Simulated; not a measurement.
# MoS2 (R-3m): one cell, many starting occupations (series 2), part 3 of 4

DFT+U has many self-consistent solutions. How far apart do the states of MoS2 (R-3m) lie when only the starting occupations change? Cell and atoms stay fixed.

DFT PBE+U (U = 4 eV, J = 0.9 eV on Mo d), plane waves, PAW.

## Step 5: Random orbitals: fully mixed, one electron more

The COD entry's cell or inner coordinates are ideal or old and differ from later refinements, so a difference from it is no clean test against experiment.

File input.yaml:

```yaml
crystal:
  lattice:
    - [1.58550029, 0.91538902, 6.11499825]
    - [-1.58550029, 0.91538902, 6.11499825]
    - [0.0, -3.66155608, 12.2299965]
  atoms:
    - { symbol: Mo, position: [0.0, 0.0, 0.0], spin: 3.0 }
    - { symbol: S, position: [0.75, 0.75, 0.375] }
    - { symbol: S, position: [0.25, 0.25, 0.125] }
    - { symbol: Mo, position: [0.0, 0.0, 0.5], spin: -3.0 }
    - { symbol: S, position: [0.75, 0.75, 0.875] }
    - { symbol: S, position: [0.25, 0.25, 0.625] }
basis:
  ecutwfc: 420
  ecutrho_ratio: 4
kpoints:
  mp_grid: { grid: [7, 7, 4] }
hamiltonian:
  xc: pbe
  hubbard:
    sites:
      - { site: 0, l: d, u: 4.0, j: 0.9, starting_ns: [{ spin: up, occupation_matrix: s0up }, { spin: down, occupation_matrix: s0down }] }
      - { site: 3, l: d, u: 4.0, j: 0.9, starting_ns: [{ spin: up, occupation_matrix: s3up }, { spin: down, occupation_matrix: s3down }] }
    occupation_matrices:
      s0up:
        matrix:
          - [0.17748, -0.01801, 0.06777, 0.30921, -0.15581]
          - [-0.01801, 0.82599, 0.32824, -0.08509, -0.02766]
          - [0.06777, 0.32824, 0.22095, 0.18313, 0.0682]
          - [0.30921, -0.08509, 0.18313, 0.79027, 0.04532]
          - [-0.15581, -0.02766, 0.0682, 0.04532, 0.93532]
      s0down:
        matrix:
          - [0.02, 0.0, 0.0, 0.0, 0.0]
          - [0.0, 0.02, 0.0, 0.0, 0.0]
          - [0.0, 0.0, 0.02, 0.0, 0.0]
          - [0.0, 0.0, 0.0, 0.02, 0.0]
          - [0.0, 0.0, 0.0, 0.0, 0.02]
      s3up:
        matrix:
          - [0.02, 0.0, 0.0, 0.0, 0.0]
          - [0.0, 0.02, 0.0, 0.0, 0.0]
          - [0.0, 0.0, 0.02, 0.0, 0.0]
          - [0.0, 0.0, 0.0, 0.02, 0.0]
          - [0.0, 0.0, 0.0, 0.0, 0.02]
      s3down:
        matrix:
          - [0.17748, -0.01801, 0.06777, 0.30921, -0.15581]
          - [-0.01801, 0.82599, 0.32824, -0.08509, -0.02766]
          - [0.06777, 0.32824, 0.22095, 0.18313, 0.0682]
          - [0.30921, -0.08509, 0.18313, 0.79027, 0.04532]
          - [-0.15581, -0.02766, 0.0682, 0.04532, 0.93532]
    ns_hold: until_converged
scf:
  occupations: { method: gaussian, width: 0.05 }
  lower_state_search: "off"
  max_iter: 150
output:
  forces: true
  stress: true
  eigenvalues: true
  populations: true
  hubbard: { sites: [{ site: 0, l: d }, { site: 3, l: d }] }
magnetization:
  spin_polarized: true
```

The typed matrices are held until the SCF converges, then released.

Run with:

```sh
$ dft run input.yaml --threads 4 --pin off --max-ram 6144MiB --backend cpu --events-out ev --progress --plain --runs-dir out
```

Output:

```text
Warning: crystal.symmetry: narrowed to the stabiliser of the occupation matrices — unitary ops 4 → 2, anti-unitary 4 → 2; lowered by the specified shells (site 0, l: d), (site 3, l: d); largest admitted image defect 4.4e-16, smallest excluded 6.6e-1 — at a splitting's scale: the group the occupation matrices' own texture admits
Warning: RAYON_NUM_THREADS=4 ignored (pool sized by the plan → 4); use --threads N
basis.fft_grid_basis auto: the FFT boxes are laid along the combinations [[1, -1, 0], [0, 1, 0], [-1, -1, 1]] of the cell's own vectors, 3.171, 6.383 and 5.492 Å long. The dense box has 24×45×40 points. Along the cell's own vectors, as sized, it would have 45×45×90, 4.22 times as many. Of the 4 symmetry operations that the crystal satisfies within crystal.symmetry.tolerance (time reversal apart; of a slab, those that keep its plane) the dense box along the cell's own vectors carries 4, and the one as laid loses 2 of those. basis.fft_grid_basis: typed keeps the cell's own vectors: state it where this run's energies or levels are differenced outside the engine with another run's, or held beside a run that keeps those vectors.
Mo: projections on atomic orbitals take those of the free atom [Ar 3d10] 4s2 4p6 4d5 5s1, of charge +0.00 (hamiltonian.pseudopotentials.projection_atoms); the dataset's partial waves leave at most 6.0e-6 of an orbital's norm unspanned inside its sphere
S: projections on atomic orbitals take those of the free atom [Ne] 3s2 3p4, of charge +0.00 (hamiltonian.pseudopotentials.projection_atoms); the dataset's partial waves leave at most 1.6e-7 of an orbital's norm unspanned inside its sphere
Engine: dft, x86_64-unknown-linux-gnu
Pseudopotentials: kind: paw
Pseudopotential: Mo, paw, valence charge 14, recommended cutoff 420 eV (normal), Mo.paw
Pseudopotential: S, paw, valence charge 6, recommended cutoff 420 eV (normal), S.paw
Functional definition: PBE
  parameter kappa = 0.804
  parameter beta = 0.06672455060314922
  exchange = pbe_x(kappa = kappa, mu = beta*pi^2/3)
  correlation = pbe_c(beta = beta)
Crystal: 6 atoms, lattice volume = 106.500 Å³
Basis set: ecut = 420 eV, 2055 PW (Γ), FFT grids on a1−a2, a2, −a1−a2+a3, exchange–correlation on 48×90×80 points (8 copies of the dense FFT grid, shifted against one another)
Bands: 35, of which v1, the nominal top of the filled ones, is band 26 counted from 1 (25 counted from 0)
Symmetry: 2 space group operations
k-points: 99 of 196
Non-local potential: Mo, projectors of the file, l = 0: 3, l = 1: 2, l = 2: 2, l = 3: 1
Non-local potential: S, projectors of the file, l = 0: 2, l = 1: 2, l = 2: 2
PAW form: soft (Blöchl's): semilocal exchange-correlation on the pseudo side does not see the compensation charge
PAW one-centre angular grid: Mo, 590 points (default); XC on 64 Gauss nodes
PAW one-centre angular grid: S, 110 points (default); XC on 64 Gauss nodes
Initial density: superposition of atomic densities (chi_scale 0.1, normalization cell)
Starting moments: Σ|m| = 6 μB on 2 of 6 sites
Initial wavefunctions: pseudopotential atomic-orbital guess
Functional: x = pbe(κ = 0.804, μ = 0.2195149727645171), c = pbe(β = 0.06672455060314922)
SCF iter   1: F=—  HF=-13515.782021 eV  |F-HF|=—  |Δ(HF+E_count)|=         —  Δρ=7.64e-2 (↑7.64e-2 ↓7.64e-2)  dr2=1.73e1  dr2_m=3.33e0  M=0.000 μB ∫|m|=3.758 μB  β_m=0.30  ethr=3.10e-3  ⟨swp⟩=6.9  Hψ=15917  notcnv=0  defer=8
preconditioner: auto → Kerker (q_TF=auto, 2.421 Å⁻¹)  [metal: Δε(μ)=0.017 eV  Ē_g=9.955 eV  σ=0.050 eV  W_gap=0.19  n_scr=28 (ndim 8)  ℏωp=21.6 eV  f_vac=0.002  D(μ)=1.12/eV (n_scr^D=4)]
spin=Collinear: Kerker preconditioning applied to the charge; magnetization (m = ρ↑ − ρ↓) channel mixes plain (no charge-response kernel on spin).
SCF iter   2: F=—  HF=-13513.418639 eV  |F-HF|=—  |Δ(HF+E_count)|=    2.36e0  Δρ=4.88e-2 (↑4.88e-2 ↓4.88e-2)  dr2=4.99e0  dr2_m=1.53e0  M=0.000 μB ∫|m|=3.862 μB  β_m=0.30  ethr=3.10e-3  ⟨swp⟩=3.0  Hψ=7663  notcnv=0  defer=185
SCF iter   3: F=—  HF=-13512.760036 eV  |F-HF|=—  |Δ(HF+E_count)|=   6.59e-1  Δρ=2.83e-2 (↑2.83e-2 ↓2.83e-2)  dr2=7.51e-1  dr2_m=6.66e-1  M=0.000 μB ∫|m|=3.867 μB  β_m=0.30  ethr=3.10e-3  ⟨swp⟩=3.1  Hψ=6815  notcnv=0  defer=185
SCF iter   4: F=—  HF=-13513.067885 eV  |F-HF|=—  |Δ(HF+E_count)|=   3.08e-1  Δρ=2.55e-2 (↑2.55e-2 ↓2.55e-2)  dr2=1.42e0  dr2_m=4.28e-1  M=0.000 μB ∫|m|=3.804 μB  β_m=0.30  ethr=1.44e-3  ⟨swp⟩=3.3  Hψ=7455  notcnv=0  defer=160
SCF iter   5: F=—  HF=-13512.906097 eV  |F-HF|=—  |Δ(HF+E_count)|=   1.62e-1  Δρ=1.45e-2 (↑1.45e-2 ↓1.45e-2)  dr2=1.07e-1  dr2_m=1.96e-1  M=0.000 μB ∫|m|=3.783 μB  β_m=1.00  ethr=1.44e-3  ⟨swp⟩=3.1  Hψ=6149  notcnv=0  defer=160
SCF iter   6: F=—  HF=-13512.989896 eV  |F-HF|=—  |Δ(HF+E_count)|=   8.38e-2  Δρ=2.50e-3 (↑2.50e-3 ↓2.50e-3)  dr2=1.02e-2  dr2_m=4.81e-3  M=0.000 μB ∫|m|=3.714 μB  β_m=0.30  ethr=2.05e-4  ⟨swp⟩=2.4  Hψ=7088  notcnv=0  defer=148
SCF iter   7: F=—  HF=-13512.993870 eV  |F-HF|=—  |Δ(HF+E_count)|=   3.97e-3  Δρ=2.00e-3 (↑2.00e-3 ↓2.00e-3)  dr2=8.25e-3  dr2_m=2.77e-3  M=0.000 μB ∫|m|=3.702 μB  β_m=0.30  ethr=1.97e-5  ⟨swp⟩=2.0  Hψ=6490  notcnv=0  defer=148
Mixer restart at iter 7: flushing history
spin-set hold released at iteration 7 (site moments contracting): the magnetisation degrees of freedom join the quasi-Newton model from the next iteration; the mixer history was flushed
SCF iter   8: F=—  HF=-13512.995241 eV  |F-HF|=—  |Δ(HF+E_count)|=   1.37e-3  Δρ=1.55e-3 (↑1.55e-3 ↓1.55e-3)  dr2=1.21e-3  dr2_m=2.10e-3  M=0.000 μB ∫|m|=3.687 μB  β_m=0.63  ethr=1.59e-5  ⟨swp⟩=1.2  Hψ=3334  notcnv=0  defer=148
SCF iter   9: F=—  HF=-13512.999440 eV  |F-HF|=—  |Δ(HF+E_count)|=   4.20e-3  Δρ=6.58e-4 (↑6.58e-4 ↓6.58e-4)  dr2=1.02e-3  dr2_m=3.20e-4  M=0.000 μB ∫|m|=3.650 μB  β_m=0.65  ethr=2.33e-6  ⟨swp⟩=2.0  Hψ=5912  notcnv=0  defer=148
[... 15 lines left out ...]
SCF iter  24: F=—  HF=-13516.483973 eV  |F-HF|=—  |Δ(HF+E_count)|=   1.49e-2  Δρ=8.78e-4 (↑8.78e-4 ↓8.78e-4)  dr2=6.20e-4  dr2_m=6.13e-4  M=0.000 μB ∫|m|=2.617 μB  β_m=0.94  ethr=3.57e-12  ⟨swp⟩=7.1  Hψ=17548  notcnv=0  defer=137
SCF iter  25: F=—  HF=-13516.492219 eV  |F-HF|=—  |Δ(HF+E_count)|=   8.25e-3  Δρ=4.23e-4 (↑4.23e-4 ↓4.23e-4)  dr2=1.68e-4  dr2_m=1.37e-4  M=0.000 μB ∫|m|=2.641 μB  β_m=0.97  ethr=3.57e-12  ⟨swp⟩=7.1  Hψ=17304  notcnv=0  defer=137
SCF iter  26: F=—  HF=-13516.493645 eV  |F-HF|=—  |Δ(HF+E_count)|=   1.43e-3  Δρ=1.30e-4 (↑1.30e-4 ↓1.30e-4)  dr2=9.16e-5  dr2_m=8.89e-6  M=0.000 μB ∫|m|=2.662 μB  β_m=0.98  ethr=3.57e-12  ⟨swp⟩=6.6  Hψ=14890  notcnv=0  defer=137
SCF iter  27: F=—  HF=-13516.493745 eV  |F-HF|=—  |Δ(HF+E_count)|=   9.93e-5  Δρ=4.41e-5 (↑4.41e-5 ↓4.41e-5)  dr2=1.65e-5  dr2_m=9.98e-7  M=0.000 μB ∫|m|=2.666 μB  β_m=0.99  ethr=3.57e-12  ⟨swp⟩=5.7  Hψ=12995  notcnv=0  defer=137
SCF iter  28: F=—  HF=-13516.493756 eV  |F-HF|=—  |Δ(HF+E_count)|=   1.15e-5  Δρ=1.66e-5 (↑1.66e-5 ↓1.66e-5)  dr2=1.30e-6  dr2_m=1.40e-7  M=0.000 μB ∫|m|=2.665 μB  β_m=1.00  ethr=3.57e-12  ⟨swp⟩=5.0  Hψ=11406  notcnv=0  defer=137
iter 29 did not close the SCF: its close was put off for a magnetic moment that had not settled (scf_convergence_deferred on its scf_iter line)
SCF iter  29: F=-13516.493758 eV  HF=-13516.493758 eV  |F-HF|=4.63e-8  |Δ(HF+E_count)|=   1.57e-6  Δρ=5.94e-6 (↑5.94e-6 ↓5.94e-6)  dr2=9.04e-8  dr2_m=1.92e-8  M=0.000 μB ∫|m|=2.664 μB  β_m=1.00  ethr=3.57e-12  ⟨swp⟩=9.4  Hψ=18316  notcnv=0
iter 30 did not close the SCF: its close was put off for a magnetic moment that had not settled (scf_convergence_deferred on its scf_iter line)
SCF iter  30: F=-13516.493758 eV  HF=-13516.493758 eV  |F-HF|=2.16e-8  |Δ(HF+E_count)|=   1.55e-7  Δρ=3.15e-6 (↑3.15e-6 ↓3.15e-6)  dr2=1.13e-8  dr2_m=7.57e-9  M=0.000 μB ∫|m|=2.664 μB  β_m=1.00  ethr=3.57e-12  ⟨swp⟩=1.1  Hψ=12136  notcnv=0
SCF iter  31: F=-13516.493758 eV  HF=-13516.493758 eV  |F-HF|=7.22e-9  |Δ(HF+E_count)|=   6.62e-8  Δρ=1.54e-6 (↑1.54e-6 ↓1.54e-6)  dr2=9.62e-10  dr2_m=1.99e-9  M=0.000 μB ∫|m|=2.664 μB  ethr=3.57e-12  ⟨swp⟩=1.1  Hψ=11296  notcnv=0
WARN: hamiltonian.hubbard: on 2 of 4 specified blocks the occupation matrix of this SCF's result fails the test of the specified filling. At site 0 ↑ (sites count from 0 in the list of atoms of the cell that this SCF solves) the least filled combination of the orbitals specified full has occupation 0.481, and the fullest combination of the orbitals specified empty has occupation 0.633; the filling counts as kept where the first is at least 0.75 and exceeds the second by more than 0.25. The same holds at site 3 ↓. The state of this SCF's result may not hold the specified filling, though these bounds can also misjudge a state that does. This warning does not say which state is lower in energy, or whether the specified filling is a self-consistent state at all; see hamiltonian.hubbard.sites[].starting_ns, Limitations, and scf.initial_density.shell_occupations in the input reference
SCF 1 converged in 31 iterations: F = -13516.493758 eV  dr2 = 9.62e-10
SCF converged after 31 iterations
Magnetization: 0.0000 μB (26.0000 up, 26.0000 down)
Absolute magnetization: 2.6644 μB (∫|ρ↑−ρ↓|, with the PAW one-centre terms)
Spin contamination: 1.1978 ħ² per cell (⟨S²⟩ above its minimum at these occupations)
Per-site moments (μB) at R_I (Å): [(0.8923585083946136, 0.9838642515954285), (-0.017443042959546365, 0.9838642515954288), (0.017443042959546448, 0.9838642515954285), (-0.8923585083946136, 0.9838642515954285), (0.017443042959546327, 0.9838642515954285), (-0.01744304295954643, 0.9838642515954285)]
Free energy (F): -13516.493758 eV
Harris-Foulkes:  -13516.493758 eV  (|F-HF|=7.22e-9)
Internal energy: -13516.491551 eV  (E = F + TS)
E sigma→0 (E₀):  -13516.492654 eV
Entropy (-TS):   -0.002207 eV (-0.368 meV/atom)
Fermi energy:    10.908420 eV
--- Per-component energies (eV) ---
  E_band       = -309.919368
  E_kinetic    = 1320.492848
  E_local      = -3962.920308  (includes V_loc(G=0)·N_el)
  E_nonlocal   = 401.334038
  E_hartree    = 1527.752661
  E_xc         = -759.116603
  E_vxc        = -812.728434  (∫ρ·V_xc dr)
  E_hubbard    = 6.384720  (on-site DFT+U / exact-exchange correction)
  E_vhub       = -3.117185  (the Hubbard potential's part of the band-sum identity)
  E_paw        = -8804.538870  (= ΣΔE_a)
  E_vpaw       = -308.484548  (= ΣTr[D̂ρ^β])
  E_aug_tail   = 0.000082  (compensation charges beyond the density's cutoff)
  E_ewald      = -3245.880119
  E_smearing   = -0.002207  (= −TS)
  E_closure    = 0.000000  (closes the sum)
  Σ components = -13516.493758   (vs F -13516.493758, Δ=0.00e0)
--- DFT+U+J on-site energies (Liechtenstein; fll double counting; per corrected site; eV) ---
  site 0 (l=d): U=4.0000  J=0.9000  Tr N=5.1247  E_int=41.513711  E_dc=38.321350  E_U=3.192360
  site 3 (l=d): U=4.0000  J=0.9000  Tr N=5.1247  E_int=41.513711  E_dc=38.321350  E_U=3.192360
--- Specified on-site occupations, and those of the state reported ---
  electrons in the specified blocks: 6.1000 specified, 10.2494 found
  site 0 (l=d) ↑: largest change of an orbital's occupation 0.6275; electrons 2.9500 specified, 3.1875 found; spectral distance 0.7760
  site 3 (l=d) ↓: largest change of an orbital's occupation 0.6275; electrons 2.9500 specified, 3.1875 found; spectral distance 0.7760
  site 3 (l=d) ↑: largest change of an orbital's occupation 0.4798; electrons 0.1000 specified, 1.9372 found; spectral distance 0.8570
  site 0 (l=d) ↓: largest change of an orbital's occupation 0.4798; electrons 0.1000 specified, 1.9372 found; spectral distance 0.8570
--- Forces (eV/Å), atoms counted from 1 ---
  atom   1  Mo     0.00000000     0.00000000     0.00000000
  atom   2  S      0.00002155    -0.12211540     1.29357908
  atom   3  S     -0.00002155     0.12211540    -1.29357908
  atom   4  Mo     0.00000000     0.00000000     0.00000000
  atom   5  S      0.00002155    -0.12211540     1.29357908
  atom   6  S     -0.00002155     0.12211540    -1.29357908
  max |Σ_I F_I| component: 0.00e0 eV/Å
--- Stress (GPa, compression-positive) ---
        9.250268       0.000287       0.000203
        0.000304      15.609319      -1.200647
        0.000195      -1.200646      13.529997
  P = ⅓ Tr σ = 12.7965 GPa (127.965 kbar)
--- Band table (eV; the first three rows and the last of 198) ---
  k-point 0 ↑: bands = ["-50.7887", "-50.0447", "-25.1262", "-24.8978", "-24.8686", "-24.2222", "-24.1146", "-23.9878", "-3.9841", "-2.3454", "-2.3145", "-1.3866", "3.8475", "4.2781", "5.8887", "5.9459", "6.6919", "7.0099", "7.1010", "8.3740", "9.1282", "9.3051", "9.4402", "9.6003", "9.7143", "10.1372", "10.9558", "10.9581", "13.0883", "13.6975", "14.6762", "14.7063", "14.7128", "15.4971", "16.6728"]
  k-point 1 ↑: bands = ["-50.7895", "-50.0438", "-25.1082", "-24.8962", "-24.8672", "-24.2306", "-24.1163", "-24.0025", "-3.7297", "-2.4544", "-2.2998", "-1.7744", "4.3277", "4.8202", "5.4346", "6.5162", "6.6321", "6.9066", "7.0977", "8.1991", "8.6121", "8.8066", "9.2076", "9.6496", "9.7090", "10.1127", "10.9835", "11.1811", "13.1824", "13.2946", "14.1483", "14.5211", "14.6228", "15.1212", "17.2975"]
  k-point 2 ↑: bands = ["-50.7904", "-50.0429", "-25.0895", "-24.8946", "-24.8657", "-24.2402", "-24.1181", "-24.0167", "-3.0842", "-3.0479", "-2.1935", "-2.1277", "4.9777", "5.1926", "5.6469", "6.3143", "6.6868", "7.0865", "7.1823", "7.3170", "7.9514", "9.1874", "9.2136", "9.3267", "9.6432", "9.9247", "10.9917", "11.3227", "12.9042", "13.3378", "14.3177", "14.3204", "14.3709", "14.5279", "18.3062"]
  k-point 98 ↓: bands = ["-50.7684", "-50.0270", "-25.1404", "-25.0854", "-24.8536", "-24.3611", "-24.1880", "-23.9783", "-2.3566", "-2.2496", "-1.5342", "-1.4899", "3.7379", "4.3645", "5.3730", "5.5923", "6.4516", "6.5753", "6.9266", "6.9959", "8.3141", "8.3997", "8.4563", "8.8688", "9.4506", "9.6541", "12.1221", "12.6677", "13.2753", "13.4242", "14.7125", "14.9033", "15.2468", "15.6861", "16.7363"]
Occupation matrices written to <dir>
--- Löwdin populations: 6 sites ---
  site symbol       q [e]    m [muB]
     0     Mo     13.6228     1.2598
     1      S      6.0918    -0.0230
     2      S      6.0918     0.0230
     3     Mo     13.6228    -1.2598
     4      S      6.0918     0.0230
     5      S      6.0918    -0.0230
  spilling = 0.007444 (of n_electrons = 52.000000)
--- Occupation matrices: 2 shells (run DFT+U table (all-electron-ortho-atomic); ε = 7.15e-3) ---
  Mo0 d_4D: site group D3d (-3m); on the run's cell C2h (2/m)
  Mo0 d_4D up     Tr n = 3.1875  λ = 0.459 0.483 0.573 0.802 0.870  [x2-y2 0.51 Eg(0.98)/Ag(1.00) | xz 0.71 Eg(1.00)/Bg(1.00) | yz 0.42 Eg(0.65)/Ag(1.00) | z2 0.62 A1g(0.62)/Ag(1.00) | xy 0.71 Eg(1.00)/Bg(1.00)]
  Mo0 d_4D dn     Tr n = 1.9372  λ = 0.249 0.262 0.446 0.480 0.500  [xy 0.84 Eg(1.00)/Bg(1.00) | z2 0.62 A1g(0.62)/Ag(1.00) | x2-y2 0.67 Eg(0.74)/Ag(1.00) | xz 0.84 Eg(1.00)/Bg(1.00) | yz 0.88 Eg(0.89)/Ag(1.00)]
  specified occupation → Mo0 d_4D up: matrix, ‖Δ‖_F = 1.0007, Tr Δ = -0.2375, displaced = 1.0292, d_λ = 0.7760; orbital distance = 1.5365
  specified occupation → Mo0 d_4D dn: matrix, ‖Δ‖_F = 0.8570, Tr Δ = -1.8372, displaced = 0.9186, d_λ = 0.8570; orbital distance = 0.0000
  Mo3 d_4D: site group D3d (-3m); on the run's cell C2h (2/m)
  Mo3 d_4D up     Tr n = 1.9372  λ = 0.249 0.262 0.446 0.480 0.500  [xy 0.84 Eg(1.00)/Bg(1.00) | z2 0.62 A1g(0.62)/Ag(1.00) | x2-y2 0.67 Eg(0.74)/Ag(1.00) | xz 0.84 Eg(1.00)/Bg(1.00) | yz 0.88 Eg(0.89)/Ag(1.00)]
  Mo3 d_4D dn     Tr n = 3.1875  λ = 0.459 0.483 0.573 0.802 0.870  [x2-y2 0.51 Eg(0.98)/Ag(1.00) | xz 0.71 Eg(1.00)/Bg(1.00) | yz 0.42 Eg(0.65)/Ag(1.00) | z2 0.62 A1g(0.62)/Ag(1.00) | xy 0.71 Eg(1.00)/Bg(1.00)]
  specified occupation → Mo3 d_4D up: matrix, ‖Δ‖_F = 0.8570, Tr Δ = -1.8372, displaced = 0.9186, d_λ = 0.8570; orbital distance = 0.0000
  specified occupation → Mo3 d_4D dn: matrix, ‖Δ‖_F = 1.0007, Tr Δ = -0.2375, displaced = 1.0292, d_λ = 0.7760; orbital distance = 1.5365
  Tr n, λ and their labels are of the run-group-symmetrised matrices; stabiliser: 8 of 16 elements of G0×{1,Θ} (closed), max defect 2.2e-4 at τ = 1.5e-3
```

Run time: 14 s. Hardware: 4 threads of Intel Xeon 6975P-C (Granite Rapids), shared host; peak memory 0.99 GiB.

Result: no gap, pressure 12.8 GPa, moments in spheres Mo 0.89, -0.89 μB, largest force component 1.29 eV/Å, 2 symmetry operations imposed. The program reports that the typed filling wasn't kept.

The shells' filling, with natural orbitals sorted by occupation:

```
         shell  channel  electrons  over 0.8  0.2 to 0.8  under 0.2
Mo 4d (atom 1)       up       3.19         2           3          0
Mo 4d (atom 1)     down       1.94         0           5          0
Mo 4d (atom 4)       up       1.94         0           5          0
Mo 4d (atom 4)     down       3.19         2           3          0
```

[end of part 3 of 4]
